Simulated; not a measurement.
**Sn4Pd: further runs on the relaxed cell**

Aim: for Sn4Pd, relax it again with other functionals.

Computed with an electronic-structure code (DFT PBE, scalar-relativistic, plane waves, PAW, unless a step's input says otherwise).

3 further runs of the same task are left out: 1 that didn't finish, 2 set aside as unsound or not needed.

**What is known from experiment.**

The phase is orthorhombic $\mathrm{PdSn_4}$ of the $\mathrm{PtSn_4}$ type, space group $Ccce$ (formerly written $Ccca$), with $b$ perpendicular to the layers. All values come from single crystals grown from tin flux [1, 2]. Neither heat-capacity study saw a phase transition in the range that it covered [1, 2].

The de Haas-van Alphen frequencies are the firmest ground for comparison. With the field along $b$ at $1.85$ K, Fourier transforms give $0.14$, $0.52$, $0.65$, $0.94$, $1.23$, $1.47$, $2.20$ and $4.18$ MOe [2]. The three strongest peaks in the other study lie at $50$, $66$ and $125$ T [1]. Since $1$ MOe corresponds to $10^2$ T, these match the second, third and fifth frequencies of the first set to within a few per cent, which suggests that the same orbits were seen.

The $b$ axis measures $11.451 \pm 0.003$ Å at room temperature, from X-ray reflections of the $(0\,k\,0)$ type with $k$ even [1]. The zero-field resistivity at room temperature is about $20$ $\mu\Omega\,$cm, and the ratio of the resistivities at $300$ K and $2$ K reaches $100$ in the best case [1].

The low-temperature heat capacity is less settled. One study finds an electronic coefficient of $7$ mJ mol$^{-1}$ K$^{-2}$ and a Debye temperature near $230$ K [1], the other $4$ mJ mol$^{-1}$ K$^{-2}$ and about $206$ K [2]. The first fit includes a $T^5$ term [1], while the second uses only the linear and cubic terms [2]. A positive $T^5$ term would raise the electronic coefficient and the Debye temperature together, as observed, so the choice of fit may explain part of the spread. The higher coefficient was read as a sign of stronger electron correlations than in $\mathrm{PtSn_4}$ [1]; the lower one is practically the same as that of $\mathrm{PtSn_4}$ [2]. Taken as bare densities of states, the two coefficients correspond to about $3.0$ and $1.7$ states per eV and formula unit. Both include many-body enhancement, so a band calculation should fall below the true value.

The cyclotron masses are doubtful. Fits to the temperature dependence of the oscillations give $0.33\,m_e$ for the orbit at $50$ T and still larger masses for those at $66$ and $125$ T [1], but $0.07$, $0.08$ and $0.08\,m_e$ for those at $0.52$, $0.65$ and $1.23$ MOe [2]. The latter study also finds $0.09$, $0.104$ and $0.106\,m_e$ at $0.94$, $2.20$ and $4.18$ MOe [2]. If the orbits are indeed the same, the two sets cannot both be right. Many-body enhancement cannot reconcile them, because it enters both measurements alike. Until the conflict is resolved, neither set is a sound test of calculated masses.

Sources

[1] "Enhanced electron correlations in the new binary stannide PdSn4: a homologue of the Dirac nodal arc semimetal PtSn4" (2017, arXiv:1707.00216)
[2] "Extremely large magnetoresistance and Kohler's rule in PdSn4: a complete study of thermodynamic, transport and band structure properties" (2017, arXiv:1707.05706)

The runs below aren't set against these values.

**1. The structure to begin with**

The structure is orthorhombic, space group Ccce (No. 68). Conventional cell: a = 6.556 Å, b = 11.660 Å, c = 6.520 Å, α = 90.00°, β = 90.00°, γ = 90.00°. Sn (site symmetry 1) is surrounded by 2 Pd at 2.82 to 2.84 Å and 7 Sn at 3.10 to 3.44 Å. Pd (site symmetry 222) has 8 Sn at 2.82 to 2.84 Å as nearest neighbours.

Structure file:

```
CELL_PARAMETERS angstrom
3.27790 -5.82983 0.00000
3.27790 5.82983 0.00000
0.00000 0.00000 6.52036
ATOMIC_POSITIONS crystal
Sn 0.95592 0.70542 0.82949
Sn 0.04408 0.29458 0.82949
Sn 0.70542 0.95592 0.17051
Sn 0.29458 0.04408 0.17051
Sn 0.54408 0.79458 0.67051
Sn 0.45592 0.20542 0.67051
Sn 0.79458 0.54408 0.32949
Sn 0.20542 0.45592 0.32949
Pd 0.50000 0.50000 0.00000
Pd 0.00000 0.00000 0.50000
```

This cell was relaxed beforehand with the same method: volume 24.92 Å³/atom, gap on the mesh none (metal).

**2. Relaxing with PBEsol**

Contents of input.yaml:

```yaml
crystal:
  lattice:
    - [3.2778974312, -5.8298319594, 0.0]
    - [3.2778974312, 5.8298319594, 0.0]
    - [0.0, 0.0, 6.5203620425]
  atoms:
    - { symbol: Sn, position: [0.9559185147, 0.7054249466, 0.8294877013] }
    - { symbol: Sn, position: [0.0440814853, 0.2945750534, 0.8294877013] }
    - { symbol: Sn, position: [0.7054249466, 0.9559185147, 0.1705122987] }
    - { symbol: Sn, position: [0.2945750534, 0.0440814853, 0.1705122987] }
    - { symbol: Sn, position: [0.5440814853, 0.7945750534, 0.6705122987] }
    - { symbol: Sn, position: [0.4559185147, 0.2054249466, 0.6705122987] }
    - { symbol: Sn, position: [0.7945750534, 0.5440814853, 0.3294877013] }
    - { symbol: Sn, position: [0.2054249466, 0.4559185147, 0.3294877013] }
    - { symbol: Pd, position: [0.5, 0.5, 0.0] }
    - { symbol: Pd, position: [0.0, 0.0, 0.5] }
basis:
  ecutwfc: 420
kpoints:
  mp_grid: { grid: [6, 6, 6] }
hamiltonian:
  xc: pbesol
scf:
  occupations: { method: gaussian, width: 0.1 }
output:
  forces: true
  stress: true
  eigenvalues: true
  write_density: true
  write_potential: true
  elf: true
  volumetric_format: npy
relax:
  adjacent_minimum: "off"
  f_tol: 0.005
  max_steps: 50
  cell: { stress_tol: 0.05 }
```

Launch:

```
dft run input.yaml --threads 2 --pin off --max-ram 5120MiB --backend cpu --events-out ev --progress --plain --runs-dir out
```

Output:

```text
Warning: RAYON_NUM_THREADS=2 ignored (pool sized by the plan → 2); use --threads N
Engine: dft, aarch64-unknown-linux-gnu
Pseudopotentials: kind: paw
Pseudopotential: Sn, paw, valence charge 14, recommended cutoff 420 eV (normal), Sn.paw
Pseudopotential: Pd, paw, valence charge 18, recommended cutoff 420 eV (normal), Pd.paw
Functional definition: PBEsol
  exchange = pbesol_x
  correlation = pbesol_c
Crystal: 10 atoms, lattice volume = 249.203 Å³
Basis set: ecut = 420 eV, 4845 PW (Γ), exchange–correlation on 90×90×90 points (8 copies of the dense FFT grid, shifted against one another)
Bands: 89, of which v1, the nominal top of the filled ones, is band 74 counted from 1 (73 counted from 0)
Symmetry: 8 space group operations
Space group: Ccce (ITA 68), of the structure as read, at distance tolerance 6.3e-5 Å
k-points: 52 of 216
Non-local potential: Sn, projectors of the file, l = 0: 2, l = 1: 2, l = 2: 2, l = 3: 2
Non-local potential: Pd, projectors of the file, l = 0: 2, l = 1: 2, l = 2: 2, l = 3: 1
PAW form: soft (Blöchl's): semilocal exchange-correlation on the pseudo side does not see the compensation charge
PAW frozen core: Sn, regenerated for the run's functional, and the local potential with it (the file was generated under x = pbe(κ = 0.804, μ = 0.2195149727645171), c = pbe(β = 0.06672455060314922))
PAW frozen core: Pd, regenerated for the run's functional, and the local potential with it (the file was generated under x = pbe(κ = 0.804, μ = 0.2195149727645171), c = pbe(β = 0.06672455060314922))
PAW one-centre angular grid: Sn, 590 points (default); XC on 64 Gauss nodes
PAW one-centre angular grid: Pd, 590 points (default); XC on 64 Gauss nodes
Initial density: superposition of atomic densities (neutral atoms: chi_scale 0, normalization atom), corrected by the library's trained network
Initial wavefunctions: pseudopotential atomic-orbital guess
Functional: x = pbesol(κ = 0.804, μ = 0.12345679012345678), c = pbesol(β = 0.046)
SCF iter   1: F=—  HF=-61414.184689 eV  |F-HF|=—  |Δ(HF+E_count)|=         —  Δρ=5.79e-3  dr2=8.93e-2  ethr=1.77e-3  ⟨swp⟩=6.4  Hψ=18399  notcnv=0  defer=63
preconditioner: auto → Kerker (q_TF=auto, 2.501 Å⁻¹)  [metal: Δε(μ)=0.014 eV  Ē_g=17.466 eV  σ=0.100 eV  W_gap=0.08  n_scr=70 (ndim 8)  ℏωp=27.0 eV  f_vac=0.000  D(μ)=3.40/eV (n_scr^D=20)]
SCF iter   2: F=—  HF=-61414.168254 eV  |F-HF|=—  |Δ(HF+E_count)|=   1.64e-2  Δρ=2.25e-3  dr2=1.38e-2  ethr=6.03e-5  ⟨swp⟩=2.7  Hψ=8887  notcnv=0  defer=75
SCF iter   3: F=—  HF=-61414.165697 eV  |F-HF|=—  |Δ(HF+E_count)|=   2.56e-3  Δρ=5.76e-4  dr2=9.36e-4  ethr=9.35e-6  ⟨swp⟩=2.9  Hψ=8099  notcnv=0  defer=75
SCF iter   4: F=—  HF=-61414.165566 eV  |F-HF|=—  |Δ(HF+E_count)|=   1.32e-4  Δρ=1.06e-4  dr2=3.20e-5  ethr=6.33e-7  ⟨swp⟩=2.0  Hψ=5474  notcnv=0  defer=75
SCF iter   5: F=—  HF=-61414.165458 eV  |F-HF|=—  |Δ(HF+E_count)|=   1.08e-4  Δρ=3.90e-5  dr2=6.02e-6  ethr=2.16e-8  ⟨swp⟩=3.0  Hψ=8384  notcnv=0  defer=75
SCF iter   6: F=—  HF=-61414.165457 eV  |F-HF|=—  |Δ(HF+E_count)|=   6.97e-7  Δρ=1.13e-5  dr2=9.99e-7  ethr=4.07e-9  ⟨swp⟩=3.0  Hψ=7845  notcnv=0  defer=75
SCF iter   7: F=-61414.165457 eV  HF=-61414.165457 eV  |F-HF|=4.00e-8  |Δ(HF+E_count)|=   1.32e-7  Δρ=3.42e-6  dr2=7.27e-8  ethr=6.76e-11  ⟨swp⟩=13.5  Hψ=34624  notcnv=0
SCF 1 converged in 7 iterations: F = -61414.165457 eV  dr2 = 7.27e-8
relax step   1: F+E_penalty+E_count = -61414.16545682 eV  Δ(F+E_penalty+E_count) = +0.000e0 eV  max|allowed force component| = 1.152e-1 eV/Å  Δτ_max = 0.0000 Å  P = -3.604 GPa  Ω = 249.203 Å³  (7 SCF iters, dr2 threshold 1.00e-7 eV, accepted)
[... 14 lines left out ...]
relax step   2: F+E_penalty+E_count = -61414.19937054 eV  Δ(F+E_penalty+E_count) = -3.391e-2 eV  max|allowed force component| = 1.286e-1 eV/Å  Δτ_max = 0.0204 Å  P = +4.037 GPa  Ω = 224.547 Å³  energy of the carried Pulay correction = +6.677e-3 eV  (7 SCF iters, dr2 threshold 1.00e-6 eV, accepted)
[... 12 lines left out ...]
relax step   3: F+E_penalty+E_count = -61414.32381212 eV  Δ(F+E_penalty+E_count) = -1.244e-1 eV  max|allowed force component| = 5.742e-3 eV/Å  Δτ_max = 0.0114 Å  P = -0.398 GPa  Ω = 236.936 Å³  energy of the carried Pulay correction = +3.237e-3 eV  (6 SCF iters, dr2 threshold 1.00e-6 eV, accepted)
[... 12 lines left out ...]
relax step   4: F+E_penalty+E_count = -61414.32577490 eV  Δ(F+E_penalty+E_count) = -1.963e-3 eV  max|allowed force component| = 8.167e-4 eV/Å  Δτ_max = 0.0017 Å  P = -0.038 GPa  Ω = 235.721 Å³  energy of the carried Pulay correction = +3.566e-3 eV  (6 SCF iters, dr2 threshold 4.41e-7 eV, accepted)
[... 10 lines left out ...]
relax step   5: F+E_penalty+E_count = -61414.32205077 eV  Δ(F+E_penalty+E_count) = +3.724e-3 eV  max|allowed force component| = 1.011e-3 eV/Å  Δτ_max = 0.0000 Å  P = -0.034 GPa  Ω = 235.721 Å³  stress off target by 4.10e-2 GPa  SCF on the basis re-selected at this cell (its energy is not comparable with the rows above)  (6 SCF iters)
basis re-selected at this cell: Δ(F+E_penalty+E_count) = +3.724e-3 eV, ΔP = +0.004 GPa vs the last step (what re-selecting the basis moved, of the pressure what is left beyond the Pulay correction that the steps carried, after the strain that the cell walked since its last selection, with what the two solves' SCF thresholds leave and, on support functions, any second-order correction that the steps lacked; it is no measure of the basis error at this ecutwfc). This SCF's stress stands 4.10e-2 GPa from its target on what of the cell is left free (relax.cell.stress_tol is 5.00e-2 GPa) and its largest allowed force component is 1.01e-3 eV/Å (relax.f_tol is 5.00e-3 eV/Å): within both
SCF converged after 6 iterations
Free energy (F): -61414.322051 eV
Harris-Foulkes:  -61414.322051 eV  (|F-HF|=5.82e-11)
Internal energy: -61414.305001 eV  (E = F + TS)
E sigma→0 (E₀):  -61414.313526 eV
Entropy (-TS):   -0.017049 eV (-1.705 meV/atom)
Fermi energy:    12.520467 eV
--- Per-component energies (eV) ---
  E_band       = -1032.001551
  E_kinetic    = 2529.663749
  E_local      = -11945.226861  (includes V_loc(G=0)·N_el)
  E_nonlocal   = 193.072178
  E_hartree    = 6445.823027
  E_xc         = -3374.080103
  E_vxc        = -1203.914730  (∫ρ·V_xc dr)
  E_paw        = -39890.708561  (= ΣΔE_a)
  E_vpaw       = -3497.243021  (= ΣTr[D̂ρ^β])
  E_aug_tail   = 0.000395  (compensation charges beyond the density's cutoff)
  E_ewald      = -15375.732591
  E_core_change = 2.883766  (= ΣΔE_core)
  E_smearing   = -0.017049  (= −TS)
  E_closure    = 0.000000  (closes the sum)
  Σ components = -61414.322051   (vs F -61414.322051, Δ=0.00e0)
--- Forces (eV/Å), atoms counted from 1 ---
  atom   1  Sn     0.00049229    -0.00046126     0.00101141
  atom   2  Sn    -0.00049229     0.00046126     0.00101141
  atom   3  Sn     0.00049229     0.00046126    -0.00101141
  atom   4  Sn    -0.00049229    -0.00046126    -0.00101141
  atom   5  Sn    -0.00049229     0.00046126    -0.00101141
  atom   6  Sn     0.00049229    -0.00046126    -0.00101141
  atom   7  Sn    -0.00049229    -0.00046126     0.00101141
  atom   8  Sn     0.00049229     0.00046126     0.00101141
  atom   9  Pd    -0.00000000     0.00000000    -0.00000000
  atom  10  Pd     0.00000000    -0.00000000     0.00000000
  max |Σ_I F_I| component: 1.73e-17 eV/Å
--- Stress (GPa, compression-positive) ---
       -0.032339       0.000000       0.000000
        0.000000      -0.040977      -0.000000
        0.000000      -0.000000      -0.028674
  P = ⅓ Tr σ = -0.0340 GPa (-0.340 kbar)
--- Band table (eV; the first three rows and the last of 52) ---
  k-point 0: bands = ["-72.4986", "-72.4985", "-38.2954", "-38.2951", "-38.2941", "-38.2938", "-38.1908", "-38.1906", "-8.9960", "-8.9934", "-8.9735", "-8.9471", "-8.9313", "-8.9305", "-8.9293", "-8.9182", "-8.9133", "-8.9041", "-8.8965", "-8.8940", "-8.8734", "-8.8641", "-8.8630", "-8.8524", "-8.8497", "-8.8482", "-8.8423", "-8.8350", "-8.8264", "-8.8240", "-8.8116", "-8.8081", "-8.7943", "-8.7938", "-8.7807", "-8.7667", "-8.7657", "-8.7629", "-8.7587", "-8.7576", "-8.7550", "-8.7541", "-8.7358", "-8.7296", "-8.7218", "-8.7083", "-8.6936", "-8.6813", "1.2705", "4.5045", "5.0255", "5.2566", "5.3217", "5.5122", "6.2561", "6.9355", "7.0909", "7.7033", "7.7048", "8.2781", "8.2898", "8.8402", "8.9415", "9.0685", "9.2838", "9.5908", "9.9496", "9.9500", "10.2426", "10.2686", "10.4760", "10.5397", "11.6723", "12.0844", "12.2096", "12.2703", "12.6207", "12.8281", "13.5082", "15.8942", "16.3828", "17.0726", "17.4709", "17.6556", "17.7353", "18.5417", "18.5802", "18.7618", "19.0153"]
[... 3 lines left out ...]
--- Relaxed structure (4 steps of the walk, 4 accepted, 1 SCFs on fresh bases) ---
  F+E_penalty+E_count = -61414.32205077 eV   max|allowed force component| = 1.011e-3 eV/Å   (the final SCF, on the basis selected at the relaxed cell)
  cell:  # Å, volume = 235.7211 Å³
    - [3.2219778878173067, -5.716702174495478, 6.495813405244578e-18]
    - [3.2219778878173067, 5.716702174495478, 6.495813405244589e-18]
    - [1.2921409547343206e-17, 5.986629985593163e-33, 6.398825239458536]
  atoms:
    - { symbol: Sn, position: [0.9575443578896877, 0.7058734178579852, 0.8303093675705432] }
    - { symbol: Sn, position: [0.042455642110312275, 0.2941265821420147, 0.8303093675705432] }
    - { symbol: Sn, position: [0.7058734178579852, 0.9575443578896877, 0.16969063242945687] }
    - { symbol: Sn, position: [0.2941265821420147, 0.042455642110312275, 0.16969063242945687] }
    - { symbol: Sn, position: [0.5424556421103123, 0.7941265821420148, 0.6696906324294569] }
    - { symbol: Sn, position: [0.45754435788968767, 0.20587341785798524, 0.6696906324294569] }
    - { symbol: Sn, position: [0.7941265821420148, 0.5424556421103123, 0.33030936757054324] }
    - { symbol: Sn, position: [0.20587341785798524, 0.45754435788968767, 0.33030936757054324] }
    - { symbol: Pd, position: [0.49999999999999994, 0.49999999999999994, -2.826750541168745e-20] }
    - { symbol: Pd, position: [-8.351413240569273e-20, -6.863614374274582e-20, 0.5000000000000001] }
```

Wall time 3.5 min (2 threads of Arm Neoverse V1, shared host); peak memory 1.1 GiB.

The steps of the relaxation:

```csv
step,E - E(step 1) (eV/cell),largest force component (eV/Å),pressure (GPa),volume (Å³)
1,0.0000,0.1152,-3.60,249.20
2,-0.0339,0.1286,4.04,224.55
3,-0.1584,0.0057,-0.40,236.94
4,-0.1603,0.0008,-0.04,235.72
5,-0.1566,0.0010,-0.03,235.72
```

Step 1 is the start. Step 5 repeats the geometry before it on a plane-wave basis chosen anew for that cell, so its energy need not be comparable with the rows above.

Lengths and angles in the start's conventional setting:

|  | before | after | change |
| --- | --- | --- | --- |
| a (Å) | 6.556 | 6.444 | -1.7 % |
| b (Å) | 11.660 | 11.433 | -1.9 % |
| c (Å) | 6.520 | 6.399 | -1.9 % |
| volume (Å³/atom) | 24.92 | 23.57 | -5.4 % |
| shortest distance (Å) | 2.825 | 2.777 | -1.7 % |
| space group (0.01 Å) | Ccce | Ccce | same |

Forces and stress were held to the start's 8 operations: a distortion of lower symmetry was not tested.

The maps below are laid out on this run's own conventional cell (a, b, c = 6.444, 11.433, 6.399 Å).

Density in a lattice plane of the grid's cell (edges 6.44 and 6.40 Å, at 0.126 of the third edge), which holds Sn.

Values in e/Å³, 12 rows by 12 columns:
```
 0.29  1.47  4.11  1.51  0.30  0.15  0.14  0.16  0.16  0.15  0.13  0.15
 0.37  4.21 14.56  4.34  0.43  0.15  0.17  0.32  0.46  0.30  0.14  0.13
 0.27  1.61  4.57  1.65  0.29  0.14  0.27  1.61  4.57  1.65  0.29  0.14
 0.17  0.32  0.47  0.30  0.14  0.13  0.37  4.21 14.54  4.33  0.43  0.15
 0.14  0.16  0.16  0.15  0.13  0.15  0.29  1.47  4.11  1.51  0.30  0.15
 0.15  0.14  0.17  0.27  0.37  0.29  0.24  0.29  0.37  0.27  0.17  0.14
 0.14  0.15  0.30  1.51  4.11  1.47  0.29  0.15  0.13  0.15  0.16  0.16
 0.17  0.15  0.43  4.33 14.54  4.21  0.37  0.13  0.14  0.30  0.47  0.32
 0.27  0.14  0.29  1.65  4.57  1.61  0.27  0.14  0.29  1.65  4.57  1.61
 0.37  0.13  0.14  0.30  0.46  0.32  0.17  0.15  0.43  4.34 14.56  4.21
 0.29  0.15  0.13  0.15  0.16  0.16  0.14  0.15  0.30  1.51  4.11  1.47
 0.24  0.29  0.37  0.27  0.17  0.14  0.15  0.14  0.17  0.27  0.37  0.29
```
Columns run along the first of these edges and rows up along the second, over one cell in 12 and 12 even steps from the bottom left corner. Atoms in the plane (fractional): Sn at (0.17, 0.83), Sn at (0.83, 0.17), Sn at (0.67, 0.67), Sn at (0.33, 0.33).

ELF in the same plane.

Ten even steps from ' ' (0.00) to '@' (0.55):
```
%%**++++==++++++**++==----====++++++++++++**##%%
**++==..  ..==++++**++====++++******++======**##
++++::      ..++++**++++++********++++++==--==**
++++::      ::++++++++++****++++++++++++======++
++++==::..::==++++++==++++++==::..::==++++++==++
****++++++++++++======++++++::      ::++++++++++
++********++++++==--==**++++::      ..++++**++++
==++++******++======**##**++==..  ..==++++**++==
--====++++++++++++**##%%%%**++++==++++++**++==--
----==++****++++++**##%%@@%%##**++++++****++==--
----==++**++++++==++++**%%%%##**++++++++++++====
====++**++++==..  ..==++**##**======++******++++
++++++**++++..      ::++++**==--==++++++********
**++++++++++::      ::++++++======++++++++++++**
++++==++++++==::..::==++++++==++++++==::..::==++
++++======++++++++++++****++++++++++::      ::++
++**==--==++++++********++++++**++++..      ::++
**##**======++******++++====++**++++==..  ..==++
%%%%##**++++++++++++====----==++**++++++==++++**
@@%%##**++++++****++==------==++****++++++**##%%
```
Columns run along the first of these edges and rows up along the second, over one cell in 24 and 20 even steps from the bottom left corner. Atoms in the plane (fractional): Sn at (0.17, 0.83), Sn at (0.83, 0.17), Sn at (0.67, 0.67), Sn at (0.33, 0.33).

Both are smooth fields of the valence electrons: close to the nuclei they are not physical.

Maxima of ELF outside the ion cores: 0.55 on the Sn–Sn line, 1.5 Å from Sn.

(Continued in part 2 of 2.)
